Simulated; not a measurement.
# Sb: stress in a strained cell

Sb is deformed so: zz strain of +1 %. What stress and forces result, by LAPW, PAW and all-electron datasets made for the crystal?

Method: DFT PBEsol, scalar-relativistic.

## Step 1: The system as given

The structure is tetragonal, space group I4/mmm (No. 139). Conventional cell: a = 3.010 Å, b = 3.010 Å, c = 4.960 Å, α = 90.00°, β = 90.00°, γ = 90.00°. Sb (site symmetry 4/mmm) is surrounded by 12 Sb at 3.01 to 3.27 Å.

Coordinates:

```
Sb
1.0
    -1.50500    1.50500    2.48000
     1.50500   -1.50500    2.48000
     1.50500    1.50500   -2.48000
Sb
1
Direct
  0.00000 0.00000 0.00000
```

## Step 2: The deformed structure

Space group I4/mmm before, I4/mmm after.

## Step 3: LAPW, all electrons

input.yaml reads:

```yaml
crystal:
  lattice:
    - [-1.505, 1.505, 2.5048]
    - [1.505, -1.505, 2.5048]
    - [1.505, 1.505, -2.5048]
  atoms:
    - { symbol: Sb, position: [0.0, 0.0, 0.0] }
kpoints:
  mp_grid: { grid: [13, 13, 15] }
  band_path:
    path:
      - [0.0, 0.0, 0.0]
      - [0.0, 0.0, 0.5]
      - [0.25, 0.25, 0.25]
      - [0.0, 0.5, 0.0]
      - [0.0, 0.0, 0.0]
      - [0.5, 0.5, -0.5]
      - [0.3402540916, 0.6597459084, -0.3402540916]
      - [-0.3402540916, 0.3402540916, 0.3402540916]
      - [0.0, 0.0, 0.0]
    npoints: 5
scf:
  occupations: { method: fermi_dirac, width: 0.03 }
hamiltonian:
  xc: pbesol
  pseudopotentials: { kind: all_electron, lapw: { basis_error: 0.00025 } }
output:
  forces: true
  stress: true
  eigenvalues: true
```

Command:

```console
> dft run input.yaml --threads 1 --pin off --max-ram 3072MiB --backend cpu --events-out ev --progress --plain --runs-dir out
```

What it wrote:

```text
Warning: crystal.symmetry: narrowed to the stabiliser of the k-point mesh — unitary ops 16 → 4; excluded 12 operations that carry a point of the 13×13×15 mesh (shift [0, 0, 0]) off the mesh (the run samples exactly the mesh kpoints.mp_grid names, as under crystal.symmetry.detect: false, and its converged state has the mesh's symmetry, not the crystal's; ε∞, the Born charges and the force constants of a linear response (`dielectric:` by the response, `phonons.method: dfpt`) are averaged over those of the crystal's operations that the state keeps within a tolerance, where `mesh_tensors`, `unaveraged_element` or `gamma_mean_max_change_ev_ang2` stands beside them; a row that `dielectric.field_direction` solves alone is averaged likewise, with nothing beside; a Γ-centred mesh of equal divisions is mapped onto itself by every operation and keeps the whole group, as does a half-shifted one under kpoints.further_shifts: images)
LAPW: plane waves up to 8.023 Å⁻¹, error target 2.5e-4 eV per atom; small_component_spin mean_spin; Sb in spheres of 1.505 Å, 23 of its electrons in bands, Dirac shells []
Engine: dft
Pseudopotentials: kind: all_electron
Pseudopotential: Sb, LAPW, valence charge 23, Koelling and Harmon's equation, gaussian nucleus
Functional definition: PBEsol
  exchange = pbesol_x
  correlation = pbesol_c
Crystal: 1 atoms, lattice volume = 22.694 Å³
Basis set: ecut = 245.22029281616292 eV, 195 PW (Γ), FFT grids on a1+a3, a2+a3, a3, exchange–correlation at level 2
Bands: 16, of which v1, the nominal top of the filled ones, is band 12 counted from 1 (11 counted from 0)
Symmetry: 4 space group operations
k-points: 686 of 2535
Non-local potential: Sb, projectors of the file, none
Initial density: superposition of atomic densities (chi_scale 0.1, normalization cell)
Initial wavefunctions: plane waves of lowest kinetic energy (no species holds an atomic orbital)
Functional: x = pbesol(κ = 0.804, μ = 0.12345679012345678), c = pbesol(β = 0.046)
iter 1 solved again at ethr=3.59e-5 eV; its pass at ethr=1.00e-1 eV (dr2=8.26e-3 eV) is discarded
SCF iter   1: F=—  HF=-176291.432066 eV  |F-HF|=—  |Δ(HF+E_count)|=         —  Δρ=7.44e-3  dr2=8.27e-3  ethr=3.59e-5  ⟨swp⟩=3.4  Hψ=78873  notcnv=0
preconditioner: auto → Kerker (q_TF=auto, 2.734 Å⁻¹)  [metal: Δε(μ)=0.000 eV  Ē_g=29.127 eV  σ=0.030 eV  W_gap=0.00  n_scr=10 (ndim 8)  ℏωp=30.2 eV  f_vac=0.000  D(μ)=0.65/eV (n_scr^D=0)]
SCF iter   2: F=—  HF=-176291.422647 eV  |F-HF|=—  |Δ(HF+E_count)|=   9.42e-3  Δρ=4.60e-3  dr2=3.60e-3  ethr=3.59e-5  ⟨swp⟩=2.0  Hψ=31125  notcnv=0
SCF iter   3: F=—  HF=-176291.421313 eV  |F-HF|=—  |Δ(HF+E_count)|=   1.33e-3  Δρ=2.07e-3  dr2=8.45e-4  ethr=1.56e-5  ⟨swp⟩=2.0  Hψ=31419  notcnv=0
SCF iter   4: F=—  HF=-176291.421181 eV  |F-HF|=—  |Δ(HF+E_count)|=   1.32e-4  Δρ=8.59e-4  dr2=1.64e-4  ethr=3.67e-6  ⟨swp⟩=2.0  Hψ=30616  notcnv=0
iter 5 solved again at ethr=1.39e-8 eV; its pass at ethr=7.11e-7 eV (dr2=3.20e-6 eV) is discarded
SCF iter   5: F=—  HF=-176291.421187 eV  |F-HF|=—  |Δ(HF+E_count)|=   5.94e-6  Δρ=1.22e-4  dr2=3.19e-6  ethr=1.39e-8  ⟨swp⟩=2.0  Hψ=52283  notcnv=0
SCF iter   6: F=—  HF=-176291.421187 eV  |F-HF|=—  |Δ(HF+E_count)|=   7.45e-8  Δρ=4.29e-5  dr2=4.48e-7  ethr=1.39e-8  ⟨swp⟩=2.0  Hψ=30602  notcnv=0
SCF iter   7: F=-176291.421187 eV  HF=-176291.421187 eV  |F-HF|=1.11e-9  |Δ(HF+E_count)|=   1.37e-8  Δρ=9.33e-6  dr2=2.73e-8  ethr=1.95e-9  ⟨swp⟩=2.0  Hψ=30602  notcnv=0
SCF 1 converged in 7 iterations: F = -176291.421187 eV  dr2 = 2.73e-8
NSCF: frozen V_eff on 41 k-points
SCF converged after 7 iterations
Free energy (F): -176291.421187 eV
Harris-Foulkes:  -176291.421187 eV  (|F-HF|=1.11e-9)
Internal energy: -176291.419234 eV  (E = F + TS)
E sigma→0 (E₀):  -176291.420211 eV
Entropy (-TS):   -0.001953 eV (-1.953 meV/atom)
Fermi energy:    18.034710 eV
--- Per-component energies (eV) ---
  E_band       = -780.510135
  E_kinetic    = 185781.758298
  E_xc         = -4568.046592
  E_electrostatic = -357505.130940  (all electrons and nuclei)
  E_smearing   = -0.001953  (= −TS)
  E_closure    = 0.000000  (closes the sum)
  E_atoms      = -176287.264445  (free atoms, spherical and without spin; not in F)
  Σ components = -176291.421187   (vs F -176291.421187, Δ=0.00e0)
  Basis errors (estimates in eV, not in F): energy 6.6e-5 per atom: plane waves 6.3e-5 (3.3e-5 summed), levels above the bands 3.0e-167, relativity 5.7e-9, radial functions 3.3e-6, core shells 1.3e-9; eigenvalues (radial functions only) 1.6e-4; not estimated: angular momenta, meshes, grids; target (lapw.basis_error) 2.5e-4; muffin-tin radii Sb 1.505 Å
--- Forces (eV/Å), atoms counted from 1 ---
  atom   1  Sb     0.00000000     0.00000000     0.00000000
  max |Σ_I F_I| component: 1.48e-31 eV/Å
--- Stress (GPa, compression-positive) ---
       14.954101       0.203319      -0.223776
        0.203319      14.954101      -0.223776
       -0.223776      -0.223776      12.184962
  P = ⅓ Tr σ = 14.0311 GPa (140.311 kbar)
--- Band table (eV; the first three rows and the last of 686) ---
  k-point 0: bands = ["-126.3078", "-79.3472", "-79.3332", "-79.3313", "-11.4200", "-11.3230", "-11.2927", "-11.2909", "-11.2084", "3.5884", "24.3330", "24.6933", "24.6962", "28.4239", "28.8991", "29.9263"]
  k-point 1: bands = ["-126.3078", "-79.3472", "-79.3335", "-79.3315", "-11.4070", "-11.3183", "-11.2951", "-11.2897", "-11.2132", "3.7417", "23.7838", "23.8515", "24.1362", "27.3192", "29.2907", "30.0030"]
  k-point 2: bands = ["-126.3077", "-79.3473", "-79.3341", "-79.3320", "-11.3699", "-11.3069", "-11.3056", "-11.2813", "-11.2266", "4.2017", "22.1717", "22.7467", "22.8941", "25.9222", "29.4331", "30.4880"]
  k-point 685: bands = ["-126.3077", "-79.3497", "-79.3341", "-79.3321", "-11.4549", "-11.3553", "-11.1904", "-11.1861", "-11.1835", "8.7834", "11.3911", "19.0379", "20.1826", "24.2338", "25.4189", "39.4156"]
```

Run time: 31 s. Hardware: 1 thread of Intel Xeon 6975P-C (Granite Rapids), shared host; peak memory 0.86 GiB.

In short: pressure 14.03 GPa; no gap.

## Step 4: Frozen-core PAW

input.yaml reads:

```yaml
crystal:
  lattice:
    - [-1.505, 1.505, 2.5048]
    - [1.505, -1.505, 2.5048]
    - [1.505, 1.505, -2.5048]
  atoms:
    - { symbol: Sb, position: [0.0, 0.0, 0.0] }
kpoints:
  mp_grid: { grid: [13, 13, 15] }
scf:
  occupations: { method: fermi_dirac, width: 0.03 }
hamiltonian:
  xc: pbesol
  pseudopotentials: { kind: paw }
output:
  forces: true
  stress: true
  eigenvalues: true
  efg: { contact_densities: true }
  write_density: true
  write_potential: true
  elf: true
  volumetric_format: npy
```

Command:

```console
> dft run input.yaml --threads 1 --pin off --max-ram 3072MiB --backend cpu --events-out ev --progress --plain --runs-dir out
```

What it wrote:

```text
Warning: crystal.symmetry: narrowed to the stabiliser of the k-point mesh — unitary ops 16 → 4; excluded 12 operations that carry a point of the 13×13×15 mesh (shift [0, 0, 0]) off the mesh (the run samples exactly the mesh kpoints.mp_grid names, as under crystal.symmetry.detect: false, and its converged state has the mesh's symmetry, not the crystal's; ε∞, the Born charges and the force constants of a linear response (`dielectric:` by the response, `phonons.method: dfpt`) are averaged over those of the crystal's operations that the state keeps within a tolerance, where `mesh_tensors`, `unaveraged_element` or `gamma_mean_max_change_ev_ang2` stands beside them; a row that `dielectric.field_direction` solves alone is averaged likewise, with nothing beside; a Γ-centred mesh of equal divisions is mapped onto itself by every operation and keeps the whole group, as does a half-shifted one under kpoints.further_shifts: images)
Sb: output.efg is read without spin–orbit coupling, which moves field gradients at and beside such atoms by some per cent and up to a factor of two; PAW files take it under magnetization.noncollinear and magnetization.spin_orbit
[... 1 set-up line as earlier in the session ...]
Pseudopotentials: kind: paw
Pseudopotential: Sb, paw, valence charge 15, recommended cutoff 420 eV (normal)
[... 3 set-up lines as earlier in the session ...]
Crystal: 1 atoms, lattice volume = 22.694 Å³
Basis set: ecut = 420 eV, 421 PW (Γ), exchange–correlation on 48×48×48 points (8 copies of the dense FFT grid, shifted against one another)
Bands: 12, of which v1, the nominal top of the filled ones, is band 8 counted from 1 (7 counted from 0)
[... 1 set-up line as earlier in the session ...]
k-points: 686 of 2535
Non-local potential: Sb, projectors of the file, l = 0: 2, l = 1: 2, l = 2: 2, l = 3: 2
PAW form: soft (Blöchl's): semilocal exchange-correlation on the pseudo side does not see the compensation charge
PAW frozen core: Sb, regenerated for the run's functional, and the local potential with it (the file was generated under x = pbe(κ = 0.804, μ = 0.2195149727645171), c = pbe(β = 0.06672455060314922))
PAW one-centre angular grid: Sb, 590 points (default); XC on 64 Gauss nodes
Initial density: superposition of atomic densities (neutral atoms: chi_scale 0, normalization atom), corrected by the library's trained network
Initial wavefunctions: pseudopotential atomic-orbital guess
[... 1 set-up line as earlier in the session ...]
SCF iter   1: F=—  HF=-6407.695079 eV  |F-HF|=—  |Δ(HF+E_count)|=         —  Δρ=3.33e-3  dr2=1.24e-3  ethr=1.77e-3  ⟨swp⟩=6.0  Hψ=49504  notcnv=0
preconditioner: auto → Kerker (q_TF=auto, 2.546 Å⁻¹)  [metal: Δε(μ)=0.005 eV  Ē_g=29.276 eV  σ=0.030 eV  W_gap=0.04  n_scr=10 (ndim 8)  ℏωp=30.2 eV  f_vac=0.000  D(μ)=0.67/eV (n_scr^D=0)]
SCF iter   2: F=—  HF=-6407.694129 eV  |F-HF|=—  |Δ(HF+E_count)|=   9.49e-4  Δρ=1.89e-3  dr2=4.61e-4  ethr=8.28e-6  ⟨swp⟩=1.9  Hψ=14873  notcnv=0  defer=2
SCF iter   3: F=—  HF=-6407.693996 eV  |F-HF|=—  |Δ(HF+E_count)|=   1.33e-4  Δρ=3.10e-4  dr2=1.54e-5  ethr=3.07e-6  ⟨swp⟩=2.0  Hψ=13077  notcnv=0  defer=2
SCF iter   4: F=—  HF=-6407.693988 eV  |F-HF|=—  |Δ(HF+E_count)|=   8.13e-6  Δρ=1.97e-4  dr2=7.44e-6  ethr=1.02e-7  ⟨swp⟩=2.0  Hψ=13128  notcnv=0  defer=2
SCF iter   5: F=—  HF=-6407.693984 eV  |F-HF|=—  |Δ(HF+E_count)|=   4.02e-6  Δρ=8.33e-5  dr2=1.47e-6  ethr=4.96e-8  ⟨swp⟩=2.1  Hψ=13190  notcnv=0  defer=2
SCF iter   6: F=—  HF=-6407.693983 eV  |F-HF|=—  |Δ(HF+E_count)|=   8.17e-7  Δρ=2.36e-5  dr2=1.22e-7  ethr=9.83e-9  ⟨swp⟩=2.7  Hψ=14146  notcnv=0  defer=2
SCF iter   7: F=-6407.693983 eV  HF=-6407.693983 eV  |F-HF|=7.14e-9  |Δ(HF+E_count)|=   7.56e-8  Δρ=5.02e-6  dr2=5.89e-9  ethr=6.67e-10  ⟨swp⟩=9.6  Hψ=52114  notcnv=0
SCF 1 converged in 7 iterations: F = -6407.693983 eV  dr2 = 5.89e-9
SCF converged after 7 iterations
Free energy (F): -6407.693983 eV
Harris-Foulkes:  -6407.693983 eV  (|F-HF|=7.14e-9)
Internal energy: -6407.692030 eV  (E = F + TS)
E sigma→0 (E₀):  -6407.693006 eV
Entropy (-TS):   -0.001953 eV (-1.953 meV/atom)
Fermi energy:    14.525197 eV
--- Per-component energies (eV) ---
  E_band       = -104.450538
  E_kinetic    = 210.384401
  E_local      = -1298.941344  (includes V_loc(G=0)·N_el)
  E_nonlocal   = 364.160389
  E_hartree    = 606.047991
  E_xc         = -139.246404
  E_vxc        = -98.903323  (∫ρ·V_xc dr)
  E_paw        = -4499.278885  (= ΣΔE_a)
  E_vpaw       = -493.250369  (= ΣTr[D̂ρ^β])
  E_aug_tail   = -0.000002  (compensation charges beyond the density's cutoff)
  E_ewald      = -1651.150033
  E_core_change = 0.331857  (= ΣΔE_core)
  E_smearing   = -0.001953  (= −TS)
  E_closure    = -0.000000  (closes the sum)
  Σ components = -6407.693983   (vs F -6407.693983, Δ=0.00e0)
--- Forces (eV/Å), atoms counted from 1 ---
  atom   1  Sb     0.00000000    -0.00000000     0.00000000
  max |Σ_I F_I| component: 1.97e-31 eV/Å
--- Stress (GPa, compression-positive) ---
       14.937829       0.204154      -0.222025
        0.204154      14.937829      -0.222025
       -0.222025      -0.222025      12.175463
  P = ⅓ Tr σ = 14.0170 GPa (140.170 kbar)
--- PAW observables at the nuclei: V_zz in 10²¹ V/m², potentials from the cell's mean, atoms counted from 1 ---
  atom   1  Sb V_zz =    +4.717699   η = 0.1754   by run symmetry: allowed
            electrostatic potential = -8415.058632 V   contact ρ = 1348211.670128 e/Å³
--- Band table (eV; the first three rows and the last of 686) ---
  k-point 0: bands = ["-14.9234", "-14.8285", "-14.7978", "-14.7958", "-14.7119", "0.0767", "20.8262", "21.1882", "21.1912", "24.9225", "25.3696", "26.4228"]
  k-point 1: bands = ["-14.9104", "-14.8238", "-14.8000", "-14.7949", "-14.7167", "0.2302", "20.2766", "20.3438", "20.6284", "23.8099", "25.7784", "26.4744"]
  k-point 2: bands = ["-14.8734", "-14.8119", "-14.8112", "-14.7864", "-14.7301", "0.6908", "18.6634", "19.2382", "19.3826", "22.4104", "25.9220", "26.9708"]
  k-point 685: bands = ["-14.9583", "-14.8608", "-14.6954", "-14.6910", "-14.6870", "5.2737", "7.8832", "15.5297", "16.6754", "20.7172", "21.9021", "35.9110"]
```

It took 8.2 s on 1 thread of Intel Xeon 6975P-C (Granite Rapids), shared host; peak memory 0.53 GiB.

In short: pressure 14.02 GPa; no gap; Vzz Sb 4.7 (10²¹ V/m²).

The fields are shown in the conventional cell of this run's space group, carried over from its grid by interpolation.

Density in a lattice plane of the grid's cell (edges 3.01 and 5.01 Å, at 0.000 of the third edge), which holds Sb.

Ten even steps from '0' (0.08 e/Å³) to '9' (23.08 e/Å³):
```
65200000000025
22100000000012
00000000000000
00000000000000
00000000000000
00000000000000
00000000000000
00000000000000
00000000000000
00000000000000
00000000000000
00000000000000
00000000000000
00000000000000
00000000000000
00000000000000
00000000000000
22100000000012
65200000000025
97310000000137
```
Columns run along the first of these edges and rows up along the second, over one cell in 14 and 20 even steps from the bottom left corner. Atoms in the plane (fractional): Sb at (0.00, 0.00).

ELF in the same plane.

Values, 12 rows by 8 columns:
```
0.03 0.11 0.35 0.43 0.41 0.43 0.35 0.11
0.33 0.36 0.39 0.37 0.27 0.37 0.39 0.36
0.41 0.40 0.34 0.24 0.20 0.24 0.34 0.40
0.22 0.21 0.22 0.26 0.27 0.26 0.22 0.21
0.11 0.15 0.26 0.37 0.41 0.37 0.26 0.15
0.09 0.15 0.29 0.42 0.47 0.42 0.29 0.15
0.11 0.15 0.26 0.37 0.41 0.37 0.26 0.15
0.22 0.21 0.22 0.26 0.27 0.26 0.22 0.21
0.41 0.40 0.34 0.24 0.20 0.24 0.34 0.40
0.33 0.36 0.39 0.37 0.27 0.37 0.39 0.36
0.03 0.11 0.35 0.43 0.41 0.43 0.35 0.11
0.00 0.01 0.29 0.42 0.47 0.42 0.29 0.01
```
Columns run along the first of these edges and rows up along the second, over one cell in 8 and 12 even steps from the bottom left corner. Atoms in the plane (fractional): Sb at (0.00, 0.00).

Both are smooth fields of the valence electrons: close to the nuclei they are not physical.

Maxima of ELF outside the ion cores: 0.47 on the Sb–Sb line, 1.3 Å from Sb.

[end of part 1 of 2]
